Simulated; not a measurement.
# LiFeAs (P4/nmm): which magnetic order lies lowest, part 2 of 4

Which of a few magnetic orders of LiFeAs (P4/nmm) is lowest at one geometry?

DFT r²SCAN, scalar-relativistic, plane waves, PAW.

### Step 3. Ferromagnetic, larger cell

input.yaml reads:

```yaml
crystal:
  lattice:
    - [3.6849033203, 0.0, 0.0]
    - [0.0, 3.6849033203, 0.0]
    - [0.0, 0.0, 13.1767957844]
  atoms:
    - { symbol: Li, position: [0.5, 0.0, 0.327061895] }
    - { symbol: Li, position: [0.0, 0.5, 0.172938105] }
    - { symbol: Fe, position: [0.0, 0.0, 0.0], spin: 2.5 }
    - { symbol: Fe, position: [0.5, 0.5, 0.0], spin: 2.5 }
    - { symbol: As, position: [0.5, 0.0, 0.1249574405] }
    - { symbol: As, position: [0.0, 0.5, 0.3750425595] }
    - { symbol: Li, position: [0.5, 0.0, 0.827061895] }
    - { symbol: Li, position: [0.0, 0.5, 0.672938105] }
    - { symbol: Fe, position: [0.0, 0.0, 0.5], spin: 2.5 }
    - { symbol: Fe, position: [0.5, 0.5, 0.5], spin: 2.5 }
    - { symbol: As, position: [0.5, 0.0, 0.6249574405] }
    - { symbol: As, position: [0.0, 0.5, 0.8750425595] }
basis:
  ecutwfc: 500
  ecutrho_ratio: 4
kpoints:
  mp_grid: { grid: [8, 8, 4] }
hamiltonian:
  xc: r2scan
scf:
  occupations: { method: gaussian, width: 0.05 }
  lower_state_search: "off"
output:
  forces: true
  stress: true
  eigenvalues: true
  populations: true
magnetization:
  spin_polarized: true
```

On the command line:

```console
$ dft run input.yaml --threads 4 --pin off --max-ram 10240MiB --backend cpu --events-out ev --progress --plain --runs-dir out
```

Standard output:

```text
Warning: RAYON_NUM_THREADS=4 ignored (pool sized by the plan → 4); use --threads N
Engine: dft, x86_64-unknown-linux-gnu
Pseudopotentials: kind: paw
Pseudopotential: Li, paw, valence charge 3, recommended cutoff 500 eV (meta_gga), Li.paw
Pseudopotential: Fe, paw, valence charge 16, recommended cutoff 500 eV (meta_gga), Fe.paw
Pseudopotential: As, paw, valence charge 15, recommended cutoff 500 eV (meta_gga), As.paw
Functional definition: r2SCAN
  parameter k0 = 0.174
  parameter k1 = 0.065
  parameter a1 = 4.9479
  exchange = r2scan_x(k0 = k0, k1 = k1, a1 = a1)
  correlation = r2scan_c
Crystal: 12 atoms, lattice volume = 178.921 Å³
Basis set: ecut = 500 eV, 4553 PW (Γ), exchange–correlation on 108×108×400 points (64 copies of the dense FFT grid, shifted against one another)
Bands: 88, of which v1, the nominal top of the filled ones, is band 68 counted from 1 (67 counted from 0)
Symmetry: 32 space group operations
Space group: P4/nmm (ITA 129), of the structure as read, at distance tolerance 5.6e-5 Å
Magnetic group: BNS 129.411 (UNI 1071), of the structure as read, at distance tolerance 5.6e-5 Å
k-points: 45 of 256
Non-local potential: Li, projectors of the file, l = 0: 3, l = 1: 2, l = 2: 1
Non-local potential: Fe, projectors of the file, l = 0: 3, l = 1: 2, l = 2: 3, l = 3: 1
Non-local potential: As, projectors of the file, l = 0: 2, l = 1: 2, l = 2: 3, l = 3: 1
PAW form: soft (Blöchl's): semilocal exchange-correlation on the pseudo side does not see the compensation charge
PAW frozen core: Fe, regenerated for the run's functional (the file was generated under x = pbe(κ = 0.804, μ = 0.2195149727645171), c = pbe(β = 0.06672455060314922))
PAW frozen core: As, regenerated for the run's functional (the file was generated under x = pbe(κ = 0.804, μ = 0.2195149727645171), c = pbe(β = 0.06672455060314922))
PAW one-centre angular grid: Li, 302 points (default); XC on 327 of its mesh's 2665 points in the sphere
PAW one-centre angular grid: Fe, 590 points (default); XC on 160 Gauss nodes
PAW one-centre angular grid: As, 590 points (default); XC on 160 Gauss nodes
Initial density: superposition of atomic densities (chi_scale 0.1, normalization cell, long waves kept (reshape's long-wave potential 0.09 eV rms))
Starting moments: Σ|m| = 10 μB on 4 of 12 sites
Initial wavefunctions: pseudopotential atomic-orbital guess
Functional: x = r2scan, c = r2scan; τ floored in thin density (d = 2e-4 eV/Å³)
SCF iter   1: F=-38090.037444 eV  HF=-38236.152051 eV  |F-HF|=1.46e2  |Δ(HF+E_count)|=         —  Δρ=1.75e-1 (↑6.19e-2 ↓1.75e-1)  dr2=1.56e2  dr2_τ=5.91e-1  dr2_m=6.36e0  M=3.750 μB ∫|m|=5.698 μB  β_m=0.30  ethr=3.10e-3  ⟨swp⟩=6.0  Hψ=27266  notcnv=0  defer=77
preconditioner: auto → Kerker (q_TF=auto, 2.606 Å⁻¹)  [metal: Δε(μ)=0.010 eV  Ē_g=8.738 eV  σ=0.050 eV  W_gap=0.12  n_scr=66 (ndim 8)  ℏωp=20.8 eV  f_vac=0.000  D(μ)=14.26/eV (n_scr^D=154)]
spin=Collinear: Kerker preconditioning applied to the charge; magnetization (m = ρ↑ − ρ↓) channel mixes plain (no charge-response kernel on spin).
SCF iter   2: F=-38218.556879 eV  HF=-38227.962777 eV  |F-HF|=9.41e0  |Δ(HF+E_count)|=    8.19e0  Δρ=7.24e-2 (↑3.84e-2 ↓7.24e-2)  dr2=1.18e1  dr2_τ=1.78e-1  dr2_m=8.41e-1  M=9.283 μB ∫|m|=9.879 μB  β_m=1.00  ethr=3.10e-3  ⟨swp⟩=3.5  Hψ=17935  notcnv=0  defer=969  κ⁻¹=1.0e0(r=1)
SCF iter   3: F=-38225.548433 eV  HF=-38226.438096 eV  |F-HF|=8.90e-1  |Δ(HF+E_count)|=    1.52e0  Δρ=2.06e-2 (↑1.35e-2 ↓2.06e-2)  dr2=3.42e0  dr2_τ=4.25e-2  dr2_m=5.85e-2  M=9.118 μB ∫|m|=10.143 μB  β_m=1.00  ethr=3.10e-3  ⟨swp⟩=2.9  Hψ=17096  notcnv=0  defer=897  κ⁻¹=2.3e-3(r=2)
SCF iter   4: F=-38224.806441 eV  HF=-38227.175487 eV  |F-HF|=2.37e0  |Δ(HF+E_count)|=   7.37e-1  Δρ=2.03e-2 (↑2.03e-2 ↓1.04e-2)  dr2=2.96e0  dr2_τ=4.50e-3  dr2_m=5.02e-2  M=9.192 μB ∫|m|=10.390 μB  β_m=1.20  ethr=2.52e-3  ⟨swp⟩=2.9  Hψ=15620  notcnv=0  defer=925
Mixer restart at iter 4: flushing history
spin-set hold released at iteration 4 (site moments contracting): the magnetisation degrees of freedom join the quasi-Newton model from the next iteration; the mixer history was flushed
SCF iter   5: F=-38227.561480 eV  HF=-38227.105942 eV  |F-HF|=4.56e-1  |Δ(HF+E_count)|=   6.95e-2  Δρ=1.26e-2 (↑4.79e-3 ↓1.26e-2)  dr2=4.75e-1  dr2_τ=2.03e-3  dr2_m=5.60e-2  M=9.673 μB ∫|m|=10.945 μB  β_m=1.20  ethr=2.18e-3  ⟨swp⟩=2.3  Hψ=10078  notcnv=0  defer=925  κ⁻¹=1.0e0(r=1)
SCF iter   6: F=-38227.644202 eV  HF=-38227.255373 eV  |F-HF|=3.89e-1  |Δ(HF+E_count)|=   1.49e-1  Δρ=5.72e-3 (↑3.53e-3 ↓5.72e-3)  dr2=3.04e-1  dr2_τ=8.12e-4  dr2_m=6.16e-3  M=9.750 μB ∫|m|=11.114 μB  β_m=1.20  ethr=3.49e-4  ⟨swp⟩=2.1  Hψ=9975  notcnv=0  defer=903  κ⁻¹=1.2e-2(r=2)
SCF iter   7: F=-38227.764468 eV  HF=-38227.744241 eV  |F-HF|=2.02e-2  |Δ(HF+E_count)|=   4.89e-1  Δρ=2.25e-3 (↑2.25e-3 ↓2.18e-3)  dr2=1.20e-1  dr2_τ=2.80e-4  dr2_m=6.29e-4  M=9.943 μB ∫|m|=11.477 μB  β_m=1.20  ethr=2.24e-4  ⟨swp⟩=2.0  Hψ=12347  notcnv=0  defer=903  κ⁻¹=4.0e-3(r=3)
SCF iter   8: F=-38227.849205 eV  HF=-38227.818327 eV  |F-HF|=3.09e-2  |Δ(HF+E_count)|=   7.41e-2  Δρ=2.64e-3 (↑2.64e-3 ↓1.44e-3)  dr2=1.52e-2  dr2_τ=8.02e-5  dr2_m=3.03e-3  M=10.422 μB ∫|m|=11.958 μB  β_m=1.20  ethr=8.82e-5  ⟨swp⟩=2.3  Hψ=14497  notcnv=0  defer=903  κ⁻¹=6.6e-4(r=4)
SCF iter   9: F=-38227.851284 eV  HF=-38227.842472 eV  |F-HF|=8.81e-3  |Δ(HF+E_count)|=   2.41e-2  Δρ=1.50e-3 (↑1.50e-3 ↓1.45e-3)  dr2=1.25e-2  dr2_τ=8.61e-5  dr2_m=3.05e-5  M=10.474 μB ∫|m|=11.962 μB  β_m=1.20  ethr=1.12e-5  ⟨swp⟩=2.1  Hψ=11804  notcnv=0  defer=891  κ⁻¹=3.2e-4(r=5)
[... 1 line left out ...]
SCF iter  11: F=-38227.856968 eV  HF=-38227.855674 eV  |F-HF|=1.29e-3  |Δ(HF+E_count)|=   3.74e-3  Δρ=4.07e-4 (↑3.52e-4 ↓4.07e-4)  dr2=4.43e-4  dr2_τ=4.98e-6  dr2_m=1.19e-5  M=10.642 μB ∫|m|=12.080 μB  β_m=1.20  ethr=1.99e-6  ⟨swp⟩=2.0  Hψ=14265  notcnv=0  defer=889  κ⁻¹=3.1e-5(r=7)
SCF iter  12: F=-38227.857133 eV  HF=-38227.856281 eV  |F-HF|=8.53e-4  |Δ(HF+E_count)|=   6.07e-4  Δρ=3.41e-4 (↑2.71e-4 ↓3.41e-4)  dr2=3.22e-4  dr2_τ=3.17e-6  dr2_m=6.66e-6  M=10.647 μB ∫|m|=12.088 μB  β_m=1.20  ethr=3.25e-7  ⟨swp⟩=2.0  Hψ=10080  notcnv=0  defer=889  κ⁻¹=9.9e-6(r=8)
SCF iter  13: F=-38227.857200 eV  HF=-38227.857224 eV  |F-HF|=2.41e-5  |Δ(HF+E_count)|=   9.44e-4  Δρ=2.29e-4 (↑1.42e-4 ↓2.29e-4)  dr2=2.41e-4  dr2_τ=6.65e-7  dr2_m=5.03e-6  M=10.661 μB ∫|m|=12.098 μB  β_m=1.20  ethr=2.37e-7  ⟨swp⟩=2.0  Hψ=14126  notcnv=0  defer=889  κ⁻¹=5.2e-5(r=8)
SCF iter  14: F=-38227.857251 eV  HF=-38227.857317 eV  |F-HF|=6.60e-5  |Δ(HF+E_count)|=   9.23e-5  Δρ=1.52e-4 (↑6.13e-5 ↓1.52e-4)  dr2=9.91e-5  dr2_τ=2.52e-7  dr2_m=6.39e-6  M=10.663 μB ∫|m|=12.100 μB  β_m=1.20  ethr=1.77e-7  ⟨swp⟩=1.9  Hψ=10389  notcnv=0  defer=889  κ⁻¹=3.1e-5(r=8)
SCF iter  15: F=-38227.857371 eV  HF=-38227.857357 eV  |F-HF|=1.34e-5  |Δ(HF+E_count)|=   4.06e-5  Δρ=6.72e-5 (↑3.49e-5 ↓6.72e-5)  dr2=1.17e-5  dr2_τ=8.34e-8  dr2_m=1.68e-6  M=10.664 μB ∫|m|=12.100 μB  β_m=1.20  ethr=7.29e-8  ⟨swp⟩=2.0  Hψ=9501  notcnv=0  defer=889  κ⁻¹=1.1e-5(r=8)
SCF iter  16: F=-38227.857375 eV  HF=-38227.857372 eV  |F-HF|=2.88e-6  |Δ(HF+E_count)|=   1.48e-5  Δρ=2.91e-5 (↑2.91e-5 ↓2.20e-5)  dr2=4.32e-6  dr2_τ=1.47e-8  dr2_m=1.01e-7  M=10.665 μB ∫|m|=12.102 μB  β_m=1.20  ethr=8.59e-9  ⟨swp⟩=2.0  Hψ=12495  notcnv=0  defer=889  κ⁻¹=7.0e-5(r=8)
SCF iter  17: F=-38227.857376 eV  HF=-38227.857376 eV  |F-HF|=4.23e-8  |Δ(HF+E_count)|=   4.25e-6  Δρ=9.76e-6 (↑9.76e-6 ↓9.51e-6)  dr2=7.44e-7  dr2_τ=4.36e-9  dr2_m=3.18e-8  M=10.666 μB ∫|m|=12.102 μB  β_m=1.20  ethr=3.18e-9  ⟨swp⟩=2.0  Hψ=13180  notcnv=0  defer=889  κ⁻¹=3.4e-5(r=8)
SCF iter  18: F=-38227.857376 eV  HF=-38227.857376 eV  |F-HF|=4.22e-7  |Δ(HF+E_count)|=   3.42e-7  Δρ=5.25e-6 (↑4.51e-6 ↓5.25e-6)  dr2=7.45e-8  dr2_τ=9.23e-10  dr2_m=1.25e-9  M=10.667 μB ∫|m|=12.103 μB  β_m=1.20  ethr=7.35e-11  ⟨swp⟩=9.5  Hψ=38695  notcnv=0  κ⁻¹=1.0e-5(r=8)
SCF iter  19: F=-38227.857376 eV  HF=-38227.857376 eV  |F-HF|=2.01e-7  |Δ(HF+E_count)|=   2.71e-7  Δρ=4.13e-6 (↑3.42e-6 ↓4.13e-6)  dr2=4.66e-8  dr2_τ=4.87e-10  dr2_m=8.54e-10  M=10.667 μB ∫|m|=12.103 μB  β_m=1.20  ethr=5.48e-11  ⟨swp⟩=3.7  Hψ=22500  notcnv=0  κ⁻¹=2.7e-5(r=8)
SCF iter  20: F=-38227.857376 eV  HF=-38227.857376 eV  |F-HF|=1.74e-8  |Δ(HF+E_count)|=   2.31e-7  Δρ=1.52e-6 (↑1.41e-6 ↓1.52e-6)  dr2=6.07e-9  dr2_τ=8.11e-11  dr2_m=3.94e-10  M=10.667 μB ∫|m|=12.103 μB  ethr=3.43e-11  ⟨swp⟩=5.0  Hψ=30301  notcnv=0
SCF 1 converged in 20 iterations: F = -38227.857376 eV  dr2 = 6.07e-9
this state was not tested for a lower state beside it, because the mixer in use, unlike msr1, does not test its closes by its own steps (another_mixer; see scf.mixing.algorithm and scf.lower_state_search)
SCF converged after 20 iterations
Magnetization: 10.6667 μB (73.3333 up, 62.6667 down)
Absolute magnetization: 12.1106 μB (∫|ρ↑−ρ↓|, with the PAW one-centre terms)
Spin contamination: 0.6312 ħ² per cell (⟨S²⟩ above its minimum at these occupations)
Per-site moments (μB) at R_I (Å): [(-0.007235268381148532, 1.0985242636764254), (-0.007235268381148796, 1.0985242636764252), (2.7494559211205485, 1.019277210731629), (2.7494559211205476, 1.019277210731629), (-0.0594631813076304, 1.019277210731629), (-0.059463181307630356, 1.019277210731629), (-0.007235268381148706, 1.0985242636764254), (-0.007235268381149006, 1.0985242636764254), (2.749455921120549, 1.019277210731629), (2.7494559211205476, 1.019277210731629), (-0.05946318130763055, 1.019277210731629), (-0.05946318130763038, 1.019277210731629)]
Free energy (F): -38227.857376 eV
Harris-Foulkes:  -38227.857376 eV  (|F-HF|=1.74e-8)
Internal energy: -38227.850191 eV  (E = F + TS)
E sigma→0 (E₀):  -38227.853784 eV
Entropy (-TS):   -0.007186 eV (-0.599 meV/atom)
Fermi energy:    10.413060 eV
--- Per-component energies (eV) ---
  E_band       = -2677.971773
  E_kinetic    = 1898.338839
  E_local      = -22506.928491  (includes V_loc(G=0)·N_el)
  E_nonlocal   = -1912.148923
  E_hartree    = 10660.743922
  E_xc         = -791.937461
  E_vxc        = -1069.915353  (∫ρ·V_xc dr)
  E_paw        = -12999.731263  (= ΣΔE_a)
  E_vpaw       = -478.440270  (= ΣTr[D̂ρ^β])
  E_aug_tail   = 0.000673  (compensation charges beyond the density's cutoff)
  E_vtau       = 69.630849  (kinetic-family band-sum trace: ∫τ·v_τ [+ j·A + Jᵃ·Aᵃ] dr)
  E_ewald      = -12569.199956
  E_core_change = -6.987531  (= ΣΔE_core)
  E_smearing   = -0.007186  (= −TS)
  E_closure    = 0.000000  (closes the sum)
  Σ components = -38227.857376   (vs F -38227.857376, Δ=0.00e0)
--- Forces (eV/Å), atoms counted from 1 ---
  atom   1  Li     0.00000000     0.00000000    -0.00120641
  atom   2  Li    -0.00000000     0.00000000     0.00120641
  atom   3  Fe     0.00000000     0.00000000     0.00000000
  atom   4  Fe     0.00000000     0.00000000     0.00000000
  atom   5  As    -0.00000000     0.00000000     0.00040125
  atom   6  As     0.00000000     0.00000000    -0.00040125
  atom   7  Li     0.00000000     0.00000000    -0.00120641
  atom   8  Li    -0.00000000     0.00000000     0.00120641
  atom   9  Fe     0.00000000     0.00000000    -0.00000000
  atom  10  Fe     0.00000000     0.00000000    -0.00000000
  atom  11  As    -0.00000000     0.00000000     0.00040125
  atom  12  As     0.00000000     0.00000000    -0.00040125
  max |Σ_I F_I| component: 5.59e-17 eV/Å
--- Stress (GPa, compression-positive) ---
       -0.220397       0.000000       0.000000
        0.000000      -0.220397       0.000000
        0.000000       0.000000       0.134970
  P = ⅓ Tr σ = -0.1019 GPa (-1.019 kbar)
--- Band table (eV; the first three rows and the last of 90) ---
[... 4 lines left out ...]
--- Löwdin populations: 12 sites ---
  site symbol       q [e]    m [muB]
     0     Li      2.3964    -0.0169
     1     Li      2.3964    -0.0169
     2     Fe     15.4106     2.7655
     3     Fe     15.4106     2.7655
     4     As     15.8795    -0.0252
     5     As     15.8795    -0.0252
     6     Li      2.3964    -0.0169
     7     Li      2.3964    -0.0169
     8     Fe     15.4106     2.7655
     9     Fe     15.4106     2.7655
    10     As     15.8795    -0.0252
    11     As     15.8795    -0.0252
  spilling = 0.009220 (of n_electrons = 136.000000)
```

Wall time 58 s (4 threads of Intel Xeon 6975P-C (Granite Rapids), shared host); peak memory 1.9 GiB.

In short: volume 14.910 Å³/atom, pressure -0.10 GPa, metallic, moments in the atoms' spheres Fe 2.75; As -0.06 μB.

(Continued in part 3 of 4.)
